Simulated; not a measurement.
# NbAl3: structure types compared

2 trial structures of NbAl3 are relaxed, then compared.

Program: an electronic-structure code. Level of theory: DFT PBE, scalar-relativistic, plane waves, PAW. These are calculated values, not measurements.

### Step 1. Starting point

The structure is tetragonal, space group I4/mmm (No. 139). The conventional cell has a = 3.834 Å, b = 3.834 Å, c = 8.585 Å, α = 90.00°, β = 90.00°, γ = 90.00°. Around Al (site symmetry 4/mmm) lie 4 Nb at 2.71 Å and 8 Al at 2.88 Å. Al (site symmetry -4m2) is surrounded by 8 Al at 2.71 to 2.88 Å and 4 Nb at 2.88 Å. Nb (site symmetry 4/mmm) has 12 Al at 2.71 to 2.88 Å as nearest neighbours.

Coordinates:

```xyz
4
Lattice="-1.9170 1.9170 4.2925 1.9170 -1.9170 4.2925 1.9170 1.9170 -4.2925" Properties=species:S:1:pos:R:3 pbc="T T T"
Al    0.0000    0.0000    4.2925
Al    0.0000    1.9170    2.1462
Al    1.9170    0.0000    2.1462
Nb    0.0000    0.0000    0.0000
```

This is candidate A: structure listed in a database for this formula (I4/mmm, No. 139).

### Step 2. Quick check of gap, pressure and forces (candidate A)

input.yaml

```yaml
crystal:
  lattice:
    - [-1.9169829227, 1.9169829227, 4.2924503537]
    - [1.9169829227, -1.9169829227, 4.2924503537]
    - [1.9169829227, 1.9169829227, -4.2924503537]
  atoms:
    - { symbol: Al, position: [0.5, 0.5, 0.0] }
    - { symbol: Al, position: [0.75, 0.25, 0.5] }
    - { symbol: Al, position: [0.25, 0.75, 0.5] }
    - { symbol: Nb, position: [0.0, 0.0, 0.0] }
basis:
  ecutwfc: 420
kpoints:
  mp_grid: { grid: [6, 6, 6] }
hamiltonian:
  xc: pbe
scf:
  occupations: { method: gaussian, width: 0.1 }
  lower_state_search: "off"
output:
  forces: true
  stress: true
  eigenvalues: true
```

Launch:

```
$ dft run input.yaml --threads 1 --pin off --max-ram 2560MiB --backend cpu --events-out ev --progress --plain --runs-dir out
```

What it wrote (excerpt; [...] marks lines left out):

```text
[...]
SCF converged after 6 iterations
Free energy (F): -6166.479360 eV
[...]
E sigma→0 (E₀):  -6166.478614 eV
Entropy (-TS):   -0.001491 eV (-0.373 meV/atom)
Fermi energy:    11.400852 eV
[...]
--- Forces (eV/Å), atoms counted from 1 ---
  atom   1  Al     0.00000000    -0.00000000    -0.00000000
  atom   2  Al     0.00000000     0.00000000    -0.00000000
  atom   3  Al    -0.00000000    -0.00000000     0.00000000
  atom   4  Nb    -0.00000000     0.00000000     0.00000000
[...]
--- Stress (GPa, compression-positive) ---
        1.949159       0.000000      -0.000000
        0.000000       1.949159       0.000000
       -0.000000       0.000000       1.913671
  P = ⅓ Tr σ = 1.9373 GPa (19.373 kbar)
--- Band table (eV; the first three rows and the last of 30) ---
  k-point 0: bands = ["-43.1328", "-19.3172", "-19.3172", "-19.1604", "0.9709", "7.5805", "8.5728", "8.7105", "9.3020", "9.3020", "11.4349", "13.0052", "13.0052", "13.2753", "13.6403"]
[...]
```

It took 2.6 s on 1 thread of Arm Neoverse V1, shared host; peak memory 0.33 GiB.

The probe gives pressure 1.9 GPa, largest force 0.00 eV/Å, gap on this mesh none (metal). The gap decides the next run's mesh: 16×16×16 points.

### Step 3. Full relaxation (candidate A)

input.yaml: that of step 2 with these lines changed.

```diff
@@ -13,3 +13,3 @@
 kpoints:
-  mp_grid: { grid: [6, 6, 6] }
+  mp_grid: { grid: [16, 16, 16] }
 hamiltonian:
@@ -18,3 +18,2 @@
   occupations: { method: gaussian, width: 0.1 }
-  lower_state_search: "off"
 output:
@@ -23 +22,6 @@
   eigenvalues: true
+relax:
+  adjacent_minimum: "off"
+  f_tol: 0.01
+  max_steps: 80
+  cell: { stress_tol: 0.05 }
```

Launch:

```
$ dft run input.yaml --threads 1 --pin off --max-ram 2560MiB --backend cpu --events-out ev --progress --plain --runs-dir out
```

What it wrote:

```text
Warning: RAYON_NUM_THREADS=1 ignored (pool sized by the plan → 1); use --threads N
Engine: dft, aarch64-unknown-linux-gnu
Pseudopotentials: kind: paw
Pseudopotential: Al, paw, valence charge 3, recommended cutoff 420 eV (normal), Al.paw
Pseudopotential: Nb, paw, valence charge 13, recommended cutoff 420 eV (normal), Nb.paw
Functional definition: PBE
  parameter kappa = 0.804
  parameter beta = 0.06672455060314922
  exchange = pbe_x(kappa = kappa, mu = beta*pi^2/3)
  correlation = pbe_c(beta = beta)
Crystal: 4 atoms, lattice volume = 63.096 Å³
Basis set: ecut = 420 eV, 1219 PW (Γ), exchange–correlation on 72×72×72 points (8 copies of the dense FFT grid, shifted against one another)
Bands: 15, of which v1, the nominal top of the filled ones, is band 11 counted from 1 (10 counted from 0)
Symmetry: 16 space group operations
Space group: I4/mmm (ITA 139), of the structure as read, at distance tolerance 4.0e-5 Å
k-points: 349 of 4096
Non-local potential: Al, projectors of the file, l = 0: 2, l = 1: 2, l = 2: 1
Non-local potential: Nb, projectors of the file, l = 0: 3, l = 1: 2, l = 2: 2, l = 3: 1
PAW form: soft (Blöchl's): semilocal exchange-correlation on the pseudo side does not see the compensation charge
PAW one-centre angular grid: Al, 110 points (default); XC on 64 Gauss nodes
PAW one-centre angular grid: Nb, 590 points (default); XC on 64 Gauss nodes
Initial density: superposition of atomic densities (neutral atoms: chi_scale 0, normalization atom), corrected by the library's trained network
Initial wavefunctions: pseudopotential atomic-orbital guess
Functional: x = pbe(κ = 0.804, μ = 0.2195149727645171), c = pbe(β = 0.06672455060314922)
SCF iter   1: F=—  HF=-6166.479810 eV  |F-HF|=—  |Δ(HF+E_count)|=         —  Δρ=2.73e-3  dr2=8.94e-3  ethr=1.77e-3  ⟨swp⟩=5.6  Hψ=31032  notcnv=0
preconditioner: auto → Kerker (q_TF=auto, 2.289 Å⁻¹)  [metal: Δε(μ)=0.047 eV  Ē_g=5.899 eV  σ=0.100 eV  W_gap=0.25  n_scr=10 (ndim 8)  ℏωp=17.5 eV  f_vac=0.000  D(μ)=0.60/eV (n_scr^D=0)]
SCF iter   2: F=—  HF=-6166.478577 eV  |F-HF|=—  |Δ(HF+E_count)|=   1.23e-3  Δρ=1.27e-3  dr2=1.43e-3  ethr=4.06e-5  ⟨swp⟩=1.0  Hψ=8040  notcnv=0
SCF iter   3: F=—  HF=-6166.478389 eV  |F-HF|=—  |Δ(HF+E_count)|=   1.87e-4  Δρ=5.27e-4  dr2=3.22e-4  ethr=6.51e-6  ⟨swp⟩=1.5  Hψ=6218  notcnv=0
SCF iter   4: F=—  HF=-6166.478305 eV  |F-HF|=—  |Δ(HF+E_count)|=   8.43e-5  Δρ=8.41e-5  dr2=4.56e-6  ethr=1.46e-6  ⟨swp⟩=2.0  Hψ=7364  notcnv=0
SCF iter   5: F=—  HF=-6166.478316 eV  |F-HF|=—  |Δ(HF+E_count)|=   1.13e-5  Δρ=1.32e-5  dr2=7.22e-8  ethr=2.07e-8  ⟨swp⟩=2.1  Hψ=7633  notcnv=0
SCF iter   6: F=-6166.478316 eV  HF=-6166.478316 eV  |F-HF|=3.37e-10  |Δ(HF+E_count)|=   1.79e-8  Δρ=1.92e-6  dr2=1.80e-9  ethr=3.28e-10  ⟨swp⟩=2.0  Hψ=19226  notcnv=0
SCF 1 converged in 6 iterations: F = -6166.478316 eV  dr2 = 1.80e-9
relax step   1: F+E_penalty+E_count = -6166.47831624 eV  Δ(F+E_penalty+E_count) = +0.000e0 eV  max|allowed force component| = 1.995e-17 eV/Å  Δτ_max = 0.0000 Å  P = +1.974 GPa  Ω = 63.096 Å³  (6 SCF iters, dr2 threshold 1.00e-7 eV, accepted)
Crystal: 4 atoms, lattice volume = 64.771 Å³
Basis set: ecut = 420 eV, 1299 PW (Γ), exchange–correlation on 72×72×72 points (8 copies of the dense FFT grid, shifted against one another)
Initial density: handed on by an earlier stage of this run
Initial wavefunctions: those handed on with the density
iter 1 solved again at ethr=3.83e-6 eV; its pass at ethr=3.10e-3 eV (dr2=8.42e-4 eV) is discarded
SCF iter   1: F=—  HF=-6166.480329 eV  |F-HF|=—  |Δ(HF+E_count)|=         —  Δρ=1.04e-3  dr2=9.05e-4  ethr=3.83e-6  ⟨swp⟩=1.4  Hψ=32958  notcnv=0
preconditioner: auto → Kerker (q_TF=auto, 2.279 Å⁻¹)  [metal: Δε(μ)=0.009 eV  Ē_g=5.789 eV  σ=0.100 eV  W_gap=0.05  n_scr=10 (ndim 8)  ℏωp=17.3 eV  f_vac=0.000  D(μ)=0.62/eV (n_scr^D=0)]
SCF iter   2: F=—  HF=-6166.480001 eV  |F-HF|=—  |Δ(HF+E_count)|=   3.27e-4  Δρ=5.97e-4  dr2=2.03e-4  ethr=3.83e-6  ⟨swp⟩=2.0  Hψ=6378  notcnv=0
SCF iter   3: F=—  HF=-6166.479936 eV  |F-HF|=—  |Δ(HF+E_count)|=   6.54e-5  Δρ=2.23e-4  dr2=3.49e-5  ethr=9.23e-7  ⟨swp⟩=1.5  Hψ=6322  notcnv=0
SCF iter   4: F=—  HF=-6166.479926 eV  |F-HF|=—  |Δ(HF+E_count)|=   9.83e-6  Δρ=4.70e-5  dr2=1.48e-6  ethr=1.59e-7  ⟨swp⟩=2.1  Hψ=7379  notcnv=0
SCF iter   5: F=-6166.479926 eV  HF=-6166.479926 eV  |F-HF|=3.48e-9  |Δ(HF+E_count)|=   6.13e-7  Δρ=3.74e-6  dr2=7.84e-9  ethr=1.82e-9  ⟨swp⟩=5.0  Hψ=22847  notcnv=0
SCF 2 converged in 5 iterations: F = -6166.479926 eV  dr2 = 7.84e-9
relax step   2: F+E_penalty+E_count = -6166.47992551 eV  Δ(F+E_penalty+E_count) = -1.609e-3 eV  max|allowed force component| = 1.388e-17 eV/Å  Δτ_max = 0.0000 Å  P = -1.354 GPa  Ω = 64.771 Å³  energy of the carried Pulay correction = -6.269e-4 eV  (5 SCF iters, dr2 threshold 4.00e-7 eV, accepted)
Crystal: 4 atoms, lattice volume = 64.076 Å³
iter 1 solved again at ethr=1.13e-6 eV; its pass at ethr=3.10e-3 eV (dr2=2.49e-4 eV) is discarded
SCF iter   1: F=—  HF=-6166.483897 eV  |F-HF|=—  |Δ(HF+E_count)|=         —  Δρ=5.22e-4  dr2=2.77e-4  ethr=1.13e-6  ⟨swp⟩=2.0  Hψ=32550  notcnv=0
preconditioner: auto → Kerker (q_TF=auto, 2.283 Å⁻¹)  [metal: Δε(μ)=0.014 eV  Ē_g=5.839 eV  σ=0.100 eV  W_gap=0.08  n_scr=10 (ndim 8)  ℏωp=17.4 eV  f_vac=0.000  D(μ)=0.61/eV (n_scr^D=0)]
SCF iter   2: F=—  HF=-6166.483830 eV  |F-HF|=—  |Δ(HF+E_count)|=   6.70e-5  Δρ=2.90e-4  dr2=6.05e-5  ethr=1.13e-6  ⟨swp⟩=2.1  Hψ=6473  notcnv=0
SCF iter   3: F=—  HF=-6166.483810 eV  |F-HF|=—  |Δ(HF+E_count)|=   1.98e-5  Δρ=1.06e-4  dr2=1.04e-5  ethr=2.75e-7  ⟨swp⟩=2.2  Hψ=7577  notcnv=0
SCF iter   4: F=-6166.483807 eV  HF=-6166.483807 eV  |F-HF|=2.47e-7  |Δ(HF+E_count)|=   2.93e-6  Δρ=2.20e-5  dr2=3.73e-7  ethr=1.82e-9  ⟨swp⟩=3.0  Hψ=20389  notcnv=0
the search or the solves at the SCF's close seem to have found levels that the self-consistency loop had missed (the run counts 1). By its estimate they hold under 1e-12 electrons; where the run keeps them, the occupations were computed again with them
SCF 3 converged in 4 iterations: F = -6166.483807 eV  dr2 = 3.73e-7
relax step   3: F+E_penalty+E_count = -6166.48380661 eV  Δ(F+E_penalty+E_count) = -3.881e-3 eV  max|allowed force component| = 2.602e-18 eV/Å  Δτ_max = 0.0000 Å  P = -0.038 GPa  Ω = 64.076 Å³  energy of the carried Pulay correction = -3.688e-4 eV  (4 SCF iters, dr2 threshold 4.00e-7 eV, accepted)
Initial wavefunctions: pseudopotential atomic-orbital guess (no wavefunctions were taken with the density)
iter 1 solved again at ethr=4.44e-8 eV; its pass at ethr=3.10e-3 eV (dr2=9.76e-6 eV) is discarded
SCF iter   1: F=—  HF=-6166.484192 eV  |F-HF|=—  |Δ(HF+E_count)|=         —  Δρ=3.26e-5  dr2=4.15e-7  ethr=4.44e-8  ⟨swp⟩=2.9  Hψ=44364  notcnv=0
preconditioner: auto → Kerker (q_TF=auto, 2.283 Å⁻¹)  [metal: Δε(μ)=0.012 eV  Ē_g=5.838 eV  σ=0.100 eV  W_gap=0.07  n_scr=10 (ndim 8)  ℏωp=17.4 eV  f_vac=0.000  D(μ)=0.61/eV (n_scr^D=0)]
SCF iter   2: F=—  HF=-6166.484205 eV  |F-HF|=—  |Δ(HF+E_count)|=   1.25e-5  Δρ=1.83e-5  dr2=1.56e-7  ethr=1.89e-9  ⟨swp⟩=1.4  Hψ=5961  notcnv=0
SCF iter   3: F=—  HF=-6166.484205 eV  |F-HF|=—  |Δ(HF+E_count)|=   5.84e-8  Δρ=2.96e-6  dr2=9.10e-9  ethr=7.07e-10  ⟨swp⟩=2.6  Hψ=7609  notcnv=0
SCF iter   4: F=—  HF=-6166.484205 eV  |F-HF|=—  |Δ(HF+E_count)|=   3.44e-9  Δρ=1.10e-6  dr2=3.60e-10  ethr=4.14e-11  ⟨swp⟩=2.2  Hψ=7382  notcnv=0
SCF iter   5: F=-6166.484205 eV  HF=-6166.484205 eV  |F-HF|=1.82e-12  |Δ(HF+E_count)|=  5.10e-10  Δρ=1.26e-7  dr2=9.68e-12  ethr=1.00e-12  ⟨swp⟩=4.0  Hψ=18172  notcnv=0
SCF 4 converged in 5 iterations: F = -6166.484205 eV  dr2 = 9.68e-12
relax step   4: F+E_penalty+E_count = -6166.48420487 eV  Δ(F+E_penalty+E_count) = -3.983e-4 eV  max|allowed force component| = 1.735e-18 eV/Å  Δτ_max = 0.0000 Å  P = -0.030 GPa  Ω = 64.076 Å³  stress off target by 3.67e-2 GPa  SCF on the basis re-selected at this cell (its energy is not comparable with the rows above)  (5 SCF iters)
basis re-selected at this cell: Δ(F+E_penalty+E_count) = -3.983e-4 eV, ΔP = +0.009 GPa vs the last step (what re-selecting the basis moved, of the pressure what is left beyond the Pulay correction that the steps carried, after the strain that the cell walked since its last selection, with what the two solves' SCF thresholds leave and, on support functions, any second-order correction that the steps lacked; it is no measure of the basis error at this ecutwfc). This SCF's stress stands 3.67e-2 GPa from its target on what of the cell is left free (relax.cell.stress_tol is 5.00e-2 GPa) and its largest allowed force component is 1.73e-18 eV/Å (relax.f_tol is 1.00e-2 eV/Å): within both
SCF converged after 5 iterations
Free energy (F): -6166.484205 eV
Harris-Foulkes:  -6166.484205 eV  (|F-HF|=1.82e-12)
Internal energy: -6166.481140 eV  (E = F + TS)
E sigma→0 (E₀):  -6166.482673 eV
Entropy (-TS):   -0.003065 eV (-0.766 meV/atom)
Fermi energy:    11.161515 eV
--- Per-component energies (eV) ---
  E_band       = -99.188274
  E_kinetic    = 465.372472
  E_local      = -1121.953486  (includes V_loc(G=0)·N_el)
  E_nonlocal   = 151.590585
  E_hartree    = 413.164686
  E_xc         = -296.012645
  E_vxc        = -301.540907  (∫ρ·V_xc dr)
  E_paw        = -4476.151805  (= ΣΔE_a)
  E_vpaw       = -118.986388  (= ΣTr[D̂ρ^β])
  E_aug_tail   = 0.000001  (compensation charges beyond the density's cutoff)
  E_ewald      = -1302.490947
  E_smearing   = -0.003065  (= −TS)
  E_closure    = 0.000000  (closes the sum)
  Σ components = -6166.484205   (vs F -6166.484205, Δ=0.00e0)
--- Forces (eV/Å), atoms counted from 1 ---
  atom   1  Al    -0.00000000     0.00000000     0.00000000
  atom   2  Al     0.00000000     0.00000000     0.00000000
  atom   3  Al     0.00000000     0.00000000     0.00000000
  atom   4  Nb     0.00000000     0.00000000     0.00000000
  max |Σ_I F_I| component: 6.94e-18 eV/Å
--- Stress (GPa, compression-positive) ---
       -0.036722       0.000000       0.000000
        0.000000      -0.036722       0.000000
        0.000000       0.000000      -0.015839
  P = ⅓ Tr σ = -0.0298 GPa (-0.298 kbar)
--- Band table (eV; the first three rows and the last of 349) ---
  k-point 0: bands = ["-43.3709", "-19.5454", "-19.5454", "-19.3955", "0.8520", "7.4026", "8.3889", "8.5647", "9.1304", "9.1304", "11.2406", "12.7827", "12.7827", "12.9904", "13.4252"]
  k-point 1: bands = ["-43.3707", "-19.5479", "-19.5475", "-19.3951", "0.9373", "7.4799", "8.1707", "8.5440", "8.8853", "9.3752", "10.8502", "12.8697", "12.9089", "13.2321", "13.3108"]
  k-point 2: bands = ["-43.3701", "-19.5549", "-19.5534", "-19.3941", "1.1903", "7.7006", "7.8349", "8.3344", "8.4960", "9.7470", "10.0295", "12.9243", "13.0843", "13.1093", "14.0132"]
  k-point 348: bands = ["-43.3707", "-19.5461", "-19.5461", "-19.4033", "2.6225", "3.2384", "8.0301", "10.0917", "10.0917", "10.2050", "11.0962", "11.0962", "11.3965", "14.2186", "16.3892"]
--- Relaxed structure (3 steps of the walk, 3 accepted, 1 SCFs on fresh bases) ---
  F+E_penalty+E_count = -6166.48420487 eV   max|allowed force component| = 1.735e-18 eV/Å   (the final SCF, on the basis selected at the relaxed cell)
  cell:  # Å, volume = 64.0758 Å³
    - [-1.9261904892873656, 1.9261904892873656, 4.317529168965036]
    - [1.9261904892873656, -1.9261904892873656, 4.317529168965036]
    - [1.9261904892873656, 1.9261904892873656, -4.317529168965036]
  atoms:
    - { symbol: Al, position: [0.5, 0.5, 1.1675332197604004e-35] }
    - { symbol: Al, position: [0.75, 0.25, 0.5] }
    - { symbol: Al, position: [0.25, 0.75, 0.5] }
    - { symbol: Nb, position: [6.949938577302848e-35, 7.764268470076911e-35, 1.321569115140555e-34] }
```

Wall time 90 s (1 thread of Arm Neoverse V1, shared host); peak memory 0.59 GiB.

The steps of the relaxation:

| step | energy from step 1 (eV/cell) | largest force component (eV/Å) | pressure (GPa) | volume (Å³) |
| --- | --- | --- | --- | --- |
| 1 | 0.0000 | 0.0000 | 1.97 | 63.10 |
| 2 | -0.0016 | 0.0000 | -1.35 | 64.77 |
| 3 | -0.0055 | 0.0000 | -0.04 | 64.08 |
| 4 | -0.0059 | 0.0000 | -0.03 | 64.08 |

Step 1 is the start. Step 4 repeats the geometry before it on a plane-wave basis chosen anew for that cell, so its energy need not be comparable with the rows above.

Lengths and angles in the start's conventional setting:

|  | before | after | change |
| --- | --- | --- | --- |
| a (Å) | 3.834 | 3.852 | +0.5 % |
| b (Å) | 3.834 | 3.852 | +0.5 % |
| c (Å) | 8.585 | 8.635 | +0.6 % |
| volume (Å³/atom) | 15.77 | 16.02 | +1.6 % |
| shortest distance (Å) | 2.711 | 2.724 | +0.5 % |
| space group (0.01 Å) | I4/mmm | I4/mmm | same |

The run keeps the 16 symmetry operations of the start, so it could not have lowered the symmetry.

### Step 4. The same system, input altered

input.yaml

```yaml
crystal:
  lattice:
    - [-1.9261904893, 1.9261904893, 4.317529169]
    - [1.9261904893, -1.9261904893, 4.317529169]
    - [1.9261904893, 1.9261904893, -4.317529169]
  atoms:
    - { symbol: Al, position: [0.5, 0.5, 0.0], spin: 2.0 }
    - { symbol: Al, position: [0.75, 0.25, 0.5] }
    - { symbol: Al, position: [0.25, 0.75, 0.5] }
    - { symbol: Nb, position: [0.0, 0.0, 0.0] }
basis:
  ecutwfc: 420
kpoints:
  mp_grid: { grid: [16, 16, 16] }
hamiltonian:
  xc: pbe
scf:
  occupations: { method: gaussian, width: 0.1 }
  max_iter: 100
output:
  forces: true
  eigenvalues: true
  stress: true
```

Launch:

```
$ dft run input.yaml --threads 1 --pin off --max-ram 2560MiB --backend cpu --events-out ev --progress --plain --runs-dir out
```

What it wrote:

```text
Error: inconsistent input (magnetization.spin_polarized): false but per-atom `spin:`, `per_species`, `initial_magnetization`, `magnetic_field`, or `spin_locking` is set
```

It took 0.03 s on 1 thread of Arm Neoverse V1, shared host; peak memory 0.03 GiB.

### Step 5. Reading the log

Nothing was computed: the input was turned down at the start. Its message: «inconsistent input (magnetization.spin_polarized): false but per-atom `spin:`, `per_species`, `initial_magnetization`, `magnetic_field`, or `spin_locking` is set»

Moments need two spin channels, and the input asks for one.

Fix: switch spin polarisation on, or remove the moments.

### Step 6. Candidate B: Ni3Sn (D0_19) type (P6_3/mmc, No. 194)

It takes space group P6_3/mmc (No. 194, hexagonal). The conventional cell has a = 5.678 Å, b = 5.678 Å, c = 4.557 Å, α = 90.00°, β = 90.00°, γ = 120.00°. Al (site symmetry mm2) is surrounded by 4 Nb at 2.80 to 2.84 Å and 8 Al at 2.81 to 2.84 Å. Around Nb (site symmetry -6m2) lie 12 Al at 2.80 to 2.84 Å.

```
CELL_PARAMETERS angstrom
5.67765 0.00000 0.00000
-2.83882 4.91699 0.00000
0.00000 0.00000 4.55719
ATOMIC_POSITIONS crystal
Al 0.83300 0.66600 0.25000
Al 0.16700 0.83300 0.75000
Al 0.33400 0.16700 0.25000
Al 0.16700 0.33400 0.75000
Al 0.83300 0.16700 0.25000
Al 0.66600 0.83300 0.75000
Nb 0.33333 0.66667 0.25000
Nb 0.66667 0.33333 0.75000
```

### Step 7. Quick check of gap, pressure and forces (candidate B)

input.yaml

```yaml
crystal:
  lattice:
    - [5.6776453853, 0.0, 0.0]
    - [-2.8388226926, 4.9169851373, 0.0]
    - [0.0, 0.0, 4.5571864387]
  atoms:
    - { symbol: Al, position: [0.833, 0.666, 0.25] }
    - { symbol: Al, position: [0.167, 0.833, 0.75] }
    - { symbol: Al, position: [0.334, 0.167, 0.25] }
    - { symbol: Al, position: [0.167, 0.334, 0.75] }
    - { symbol: Al, position: [0.833, 0.167, 0.25] }
    - { symbol: Al, position: [0.666, 0.833, 0.75] }
    - { symbol: Nb, position: [0.3333333333, 0.6666666667, 0.25] }
    - { symbol: Nb, position: [0.6666666667, 0.3333333333, 0.75] }
basis:
  ecutwfc: 420
kpoints:
  mp_grid: { grid: [6, 6, 4] }
hamiltonian:
  xc: pbe
scf:
  occupations: { method: gaussian, width: 0.1 }
  lower_state_search: "off"
output:
  forces: true
  stress: true
  eigenvalues: true
```

Launch:

```
$ dft run input.yaml --threads 1 --pin off --max-ram 2560MiB --backend cpu --events-out ev --progress --plain --runs-dir out
```

What it wrote (excerpt; [...] marks lines left out):

```text
[...]
SCF converged after 6 iterations
Free energy (F): -12331.356879 eV
[...]
E sigma→0 (E₀):  -12331.344284 eV
Entropy (-TS):   -0.025192 eV (-3.149 meV/atom)
Fermi energy:    11.557760 eV
[...]
--- Forces (eV/Å), atoms counted from 1 ---
  atom   1  Al     0.00000000     0.39418321     0.00000000
  atom   2  Al    -0.34137267     0.19709161    -0.00000000
  atom   3  Al    -0.34137267    -0.19709161    -0.00000000
[...]
  atom   5  Al     0.34137267    -0.19709161     0.00000000
  atom   6  Al     0.34137267     0.19709161     0.00000000
  atom   7  Nb    -0.00000000    -0.00000000     0.00000000
  atom   8  Nb     0.00000000     0.00000000    -0.00000000
[...]
--- Stress (GPa, compression-positive) ---
       -0.732972       0.000000      -0.000000
        0.000000      -0.732972       0.000000
       -0.000000       0.000000       5.632361
  P = ⅓ Tr σ = 1.3888 GPa (13.888 kbar)
--- Band table (eV; the first three rows and the last of 21) ---
[...]
```

Wall time 5.4 s (1 thread of Arm Neoverse V1, shared host); peak memory 0.37 GiB.

Read-out: pressure 1.4 GPa, largest force 0.39 eV/Å, gap on this mesh none (metal). By this gap the next run takes a mesh of 12×12×8.

[end of part 1 of 3]
